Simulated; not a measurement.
# H₅NSSi₂: a short trajectory

Aim: follow H₅NSSi₂ for 30 steps at constant energy (500 K) and see how far bonds stretch and how energy moves between motion and potential.

Method: PBE/6-31G*; program: unnamed code, Gaussian basis.

### 1 The relaxed structure

The structure was relaxed beforehand with PBE0-D4 in a triple-zeta def2 set.

SMILES `N[SiH]1[SiH2]S1`, 9 atoms, charge 0, spin multiplicity 1.

Atoms are counted from 1 here; the program's logs count them from 0.

Bond lengths: N1–Si2 1.704 Å, N1–H5 1.007 Å, N1–H6 1.008 Å, Si2–Si3 2.241 Å, Si2–S4 2.160 Å, Si2–H7 1.479 Å, Si3–S4 2.159 Å, Si3–H8 1.484 Å, Si3–H9 1.485 Å. Angles: Si2–N1–H5 121.2°, Si2–N1–H6 119.9°, H5–N1–H6 111.8°, N1–Si2–Si3 124.4°, N1–Si2–S4 121.8°, N1–Si2–H7 107.2°, Si3–Si2–S4 58.7°, Si3–Si2–H7 123.4°, S4–Si2–H7 113.2°, Si2–Si3–S4 58.7°, Si2–Si3–H8 124.4°, Si2–Si3–H9 121.9°, S4–Si3–H8 115.4°, S4–Si3–H9 114.5°, H8–Si3–H9 110.5°, Si2–S4–Si3 62.5°.

### 2 Dynamics

in.yaml reads:

```yaml
crystal:
  periodic: [false, false, false]
  atoms:
    - {symbol: N, position_ang: [-0.230398, 1.674104, -0.723896]}
    - {symbol: Si, position_ang: [0.252282, 0.041616, -0.660700]}
    - {symbol: Si, position_ang: [0.298380, -1.195232, 1.207606]}
    - {symbol: S, position_ang: [-1.167893, -1.552823, -0.336838]}
    - {symbol: H, position_ang: [-0.820913, 2.071011, -0.011432]}
    - {symbol: H, position_ang: [-0.368106, 2.122483, -1.615602]}
    - {symbol: H, position_ang: [1.141645, -0.197809, -1.817906]}
    - {symbol: H, position_ang: [1.248724, -2.308170, 1.452296]}
    - {symbol: H, position_ang: [-0.265323, -0.701582, 2.489372]}
basis:
  gaussian: {orbitals: "6-31G*"}
magnetization: {spin_polarized: true, initial_magnetization: 0}
hamiltonian: {xc: {name: PBE}}
md: {timestep: 0.5 fs, n_steps: 30, ensemble: nve, temperature: 500, initial_velocities: maxwell_boltzmann, seed: 705}
```

Started as:

```console
$ dft run in.yaml --threads 2 --pin off --events-out ev --progress --plain --max-ram 4352MiB
```

The program printed:

```text
Functional definition: PBE
  name "PBE"
  cite "Perdew, Burke & Ernzerhof, Phys. Rev. Lett. 77, 3865 (1996) doi:10.1103/PhysRevLett.77.3865"
  parent pbe
  parameter kappa = 0.804
  parameter beta = 0.06672455060314922
  exchange = pbe_x(kappa = kappa, mu = beta*pi^2/3)
  correlation = pbe_c(beta = beta)
1022 factors; their error is unknown
mean field evaluation 1: about -28139.5232 eV, gradient 4.3e1 eV
mean field evaluation 2: about -28110.9946 eV, gradient 8.1e1 eV
mean field evaluation 4: about -28146.9174 eV, gradient 6.7e0 eV
mean field evaluation 8: about -28147.2191 eV, gradient 1.2e-1 eV
mean field evaluation 16: about -28147.1335 eV, gradient 1.3e-4 eV
mean field -28147.13346006 eV, -1034.3880758450 hartree, gradient 4.4e-5 eV, S^2 0.000000; 0 other end points of the search recorded, 0 dependent functions left out
the calculation of the forces begins
reference -28147.13349782 eV, -1034.3880772324 hartree; 28, 28 occupied and 54, 54 virtual orbitals, 1022 factors
md step     0: t =     0.00 fs  T =   500.0 K  F+E_penalty+E_count = -28147.13346006 eV  E_kin = 0.452410 eV  conserved = -28146.68105007 eV  (30 SCF iters)
these checks for a lower state are left out or cut short: starts, cluster_reference, orbital_swaps, neighbouring_geometries, increment
1022 factors; their error is unknown
mean field -28147.10975043 eV, -1034.3872045320 hartree, gradient 4.3e-6 eV, S^2 0.000000; 0 other end points of the search recorded, 0 dependent functions left out
the calculation of the forces begins
reference -28147.10978817 eV, -1034.3872059188 hartree; 28, 28 occupied and 54, 54 virtual orbitals, 1022 factors
md step     1: t =     0.50 fs  T =   474.3 K  F+E_penalty+E_count = -28147.10975043 eV  E_kin = 0.429188 eV  conserved = -28146.68056251 eV  (32 SCF iters)
these checks for a lower state are left out or cut short: starts, cluster_reference, orbital_swaps, neighbouring_geometries, increment
1022 factors; their error is unknown
mean field evaluation 32: about -28147.0818 eV, gradient 4.2e-6 eV
mean field -28147.08182884 eV, -1034.3861784326 hartree, gradient 4.2e-6 eV, S^2 0.000000; 0 other end points of the search recorded, 0 dependent functions left out
the calculation of the forces begins
reference -28147.08186656 eV, -1034.3861798187 hartree; 28, 28 occupied and 54, 54 virtual orbitals, 1022 factors
md step     2: t =     1.00 fs  T =   444.1 K  F+E_penalty+E_count = -28147.08182884 eV  E_kin = 0.401833 eV  conserved = -28146.67999620 eV  (32 SCF iters)
[... from here on, the SCF cycles and remarks between the steps are left out ...]
md step     3: t =     1.50 fs  T =   418.6 K  F+E_penalty+E_count = -28147.05836968 eV  E_kin = 0.378743 eV  conserved = -28146.67962668 eV  (33 SCF iters)
md step     4: t =     2.00 fs  T =   403.8 K  F+E_penalty+E_count = -28147.04502122 eV  E_kin = 0.365388 eV  conserved = -28146.67963281 eV  (32 SCF iters)
md step     5: t =     2.50 fs  T =   399.8 K  F+E_penalty+E_count = -28147.04174749 eV  E_kin = 0.361775 eV  conserved = -28146.67997285 eV  (33 SCF iters)
md step     6: t =     3.00 fs  T =   401.2 K  F+E_penalty+E_count = -28147.04342966 eV  E_kin = 0.363004 eV  conserved = -28146.68042601 eV  (32 SCF iters)
md step     7: t =     3.50 fs  T =   400.5 K  F+E_penalty+E_count = -28147.04314726 eV  E_kin = 0.362395 eV  conserved = -28146.68075208 eV  (33 SCF iters)
md step     8: t =     4.00 fs  T =   392.3 K  F+E_penalty+E_count = -28147.03581490 eV  E_kin = 0.354986 eV  conserved = -28146.68082929 eV  (33 SCF iters)
md step     9: t =     4.50 fs  T =   375.2 K  F+E_penalty+E_count = -28147.02014018 eV  E_kin = 0.339466 eV  conserved = -28146.68067440 eV  (33 SCF iters)
md step    10: t =     5.00 fs  T =   351.5 K  F+E_penalty+E_count = -28146.99846112 eV  E_kin = 0.318072 eV  conserved = -28146.68038921 eV  (32 SCF iters)
md step    11: t =     5.50 fs  T =   326.2 K  F+E_penalty+E_count = -28146.97521861 eV  E_kin = 0.295126 eV  conserved = -28146.68009257 eV  (33 SCF iters)
md step    12: t =     6.00 fs  T =   304.1 K  F+E_penalty+E_count = -28146.95508086 eV  E_kin = 0.275200 eV  conserved = -28146.67988087 eV  (33 SCF iters)
md step    13: t =     6.50 fs  T =   289.1 K  F+E_penalty+E_count = -28146.94138400 eV  E_kin = 0.261571 eV  conserved = -28146.67981276 eV  (33 SCF iters)
md step    14: t =     7.00 fs  T =   282.1 K  F+E_penalty+E_count = -28146.93516986 eV  E_kin = 0.255263 eV  conserved = -28146.67990637 eV  (33 SCF iters)
md step    15: t =     7.50 fs  T =   281.6 K  F+E_penalty+E_count = -28146.93490047 eV  E_kin = 0.254764 eV  conserved = -28146.68013642 eV  (33 SCF iters)
md step    16: t =     8.00 fs  T =   283.4 K  F+E_penalty+E_count = -28146.93689648 eV  E_kin = 0.256466 eV  conserved = -28146.68043064 eV  (32 SCF iters)
md step    17: t =     8.50 fs  T =   282.8 K  F+E_penalty+E_count = -28146.93653304 eV  E_kin = 0.255859 eV  conserved = -28146.68067425 eV  (32 SCF iters)
md step    18: t =     9.00 fs  T =   275.6 K  F+E_penalty+E_count = -28146.93007894 eV  E_kin = 0.249343 eV  conserved = -28146.68073608 eV  (30 SCF iters)
md step    19: t =     9.50 fs  T =   261.0 K  F+E_penalty+E_count = -28146.91670478 eV  E_kin = 0.236172 eV  conserved = -28146.68053298 eV  (32 SCF iters)
md step    20: t =    10.00 fs  T =   242.7 K  F+E_penalty+E_count = -28146.89968696 eV  E_kin = 0.219584 eV  conserved = -28146.68010300 eV  (32 SCF iters)
md step    21: t =    10.50 fs  T =   227.7 K  F+E_penalty+E_count = -28146.88570826 eV  E_kin = 0.206073 eV  conserved = -28146.67963565 eV  (32 SCF iters)
md step    22: t =    11.00 fs  T =   223.8 K  F+E_penalty+E_count = -28146.88191214 eV  E_kin = 0.202522 eV  conserved = -28146.67939054 eV  (33 SCF iters)
md step    23: t =    11.50 fs  T =   234.8 K  F+E_penalty+E_count = -28146.89200264 eV  E_kin = 0.212476 eV  conserved = -28146.67952679 eV  (33 SCF iters)
md step    24: t =    12.00 fs  T =   258.5 K  F+E_penalty+E_count = -28146.91388371 eV  E_kin = 0.233901 eV  conserved = -28146.67998320 eV  (33 SCF iters)
md step    25: t =    12.50 fs  T =   287.4 K  F+E_penalty+E_count = -28146.94056559 eV  E_kin = 0.260042 eV  conserved = -28146.68052350 eV  (33 SCF iters)
md step    26: t =    13.00 fs  T =   312.5 K  F+E_penalty+E_count = -28146.96369431 eV  E_kin = 0.282794 eV  conserved = -28146.68090072 eV  (33 SCF iters)
md step    27: t =    13.50 fs  T =   327.5 K  F+E_penalty+E_count = -28146.97731237 eV  E_kin = 0.296318 eV  conserved = -28146.68099436 eV  (33 SCF iters)
md step    28: t =    14.00 fs  T =   330.4 K  F+E_penalty+E_count = -28146.97980129 eV  E_kin = 0.298970 eV  conserved = -28146.68083118 eV  (33 SCF iters)
md step    29: t =    14.50 fs  T =   323.9 K  F+E_penalty+E_count = -28146.97358966 eV  E_kin = 0.293066 eV  conserved = -28146.68052353 eV  (33 SCF iters)
these checks for a lower state are left out or cut short: starts, cluster_reference, orbital_swaps, neighbouring_geometries, increment
1022 factors; their error is unknown
mean field -28146.96346916 eV, -1034.3818287947 hartree, gradient 5.3e-6 eV, S^2 0.000000; 0 other end points of the search recorded, 0 dependent functions left out
the calculation of the forces begins
reference -28146.96350667 eV, -1034.3818301730 hartree; 28, 28 occupied and 54, 54 virtual orbitals, 1022 factors
1022 factors; their error is unknown
mean field evaluation 256: about -28147.0327 eV, gradient 1.5e0 eV
mean field -28146.96346916 eV, -1034.3818287947 hartree, gradient 9.7e-6 eV, S^2 0.000000; 1 other end points of the search recorded, 0 dependent functions left out
the calculation of the forces begins
reference -28146.96350667 eV, -1034.3818301730 hartree; 28, 28 occupied and 54, 54 virtual orbitals, 1022 factors
md step    30: t =    15.00 fs  T =   313.1 K  F+E_penalty+E_count = -28146.96346916 eV  E_kin = 0.283271 eV  conserved = -28146.68019813 eV  (32 SCF iters)
Total energy: -28146.96350667 eV, -1034.3818301730 hartree
Atom 0 at    -0.309988     1.633676    -0.769883 Å, force    -0.359421     1.221048     0.228347 eV/Å
Atom 1 at     0.339359     0.052432    -0.628158 Å, force    -0.772649     0.187194    -0.622331 eV/Å
Atom 2 at     0.288262    -1.205936     1.208655 Å, force     0.020869    -0.418219     0.197362 eV/Å
Atom 3 at    -1.198544    -1.530767    -0.346491 Å, force     0.363489    -0.162535     0.276116 eV/Å
Atom 4 at    -0.587858     2.171533     0.083391 Å, force     0.002839    -0.463668    -1.109270 eV/Å
Atom 5 at    -0.814770     1.889452    -1.653828 Å, force     0.466480    -0.088753     1.157143 eV/Å
Atom 6 at     1.089869    -0.133347    -1.890391 Å, force     0.326050    -0.319698    -0.102554 eV/Å
Atom 7 at     1.314656    -2.268562     1.380537 Å, force     0.157425    -0.211180    -0.058325 eV/Å
Atom 8 at    -0.129264    -0.815989     2.587158 Å, force    -0.205082     0.255810     0.033512 eV/Å
Dipole moment:     0.123495     0.489708     0.102659 e Å
```

It took 68 s on 2 threads of Arm Neoverse V2, shared host.

### 3 Frames and traces

One row in 2; energies are counted from the first frame:

```csv
time (fs),T (K),potential (meV),conserved (meV),Si3–H9 (Å)
0.0,500,0.0,0.00,1.485
1.0,444,51.6,1.05,1.463
2.0,404,88.4,1.42,1.448
3.0,401,90.0,0.62,1.445
4.0,392,97.6,0.22,1.453
5.0,352,135.0,0.66,1.470
6.0,304,178.4,1.17,1.494
7.0,282,198.3,1.14,1.520
8.0,283,196.6,0.62,1.543
9.0,276,203.4,0.31,1.560
10.0,243,233.8,0.95,1.570
11.0,224,251.5,1.66,1.570
12.0,259,219.6,1.07,1.560
13.0,313,169.8,0.15,1.542
14.0,330,153.7,0.22,1.519
15.0,313,170.0,0.85,1.492
```

Positions (Å) and forces (eV/Å) at 15.0 fs:

```xyz
9

N    -0.310    1.634   -0.770   -0.359    1.221    0.228
Si    0.339    0.052   -0.628   -0.773    0.187   -0.622
Si    0.288   -1.206    1.209    0.021   -0.418    0.197
S    -1.199   -1.531   -0.346    0.363   -0.163    0.276
H    -0.588    2.172    0.083    0.003   -0.464   -1.109
H    -0.815    1.889   -1.654    0.466   -0.089    1.157
H     1.090   -0.133   -1.890    0.326   -0.320   -0.103
H     1.315   -2.269    1.381    0.157   -0.211   -0.058
H    -0.129   -0.816    2.587   -0.205    0.256    0.034
```

### 4 Summary of results

```
                              quantity                          value
                                length             30 steps of 0.5 fs
     temperature, first and last frame                     500, 313 K
              temperature, second half  mean 279 K, from 224 to 330 K
                swing of the potential                        252 meV
largest change of the conserved energy                       1.66 meV
                       range of Si3–H9               1.445 to 1.571 Å
```

From 500 K at the start the temperature swings between 224 and 500 K: with 9 atoms it has no steady value yet; starting near a minimum, about half of the kinetic energy flows into the potential. The conserved energy moves by 1.66 meV, 0.7 % of the potential's swing, so the step is short enough for this stretch. Si3–H9 swings most, by 0.13 Å; no bond breaks. A run of 15 fs gives no averages.
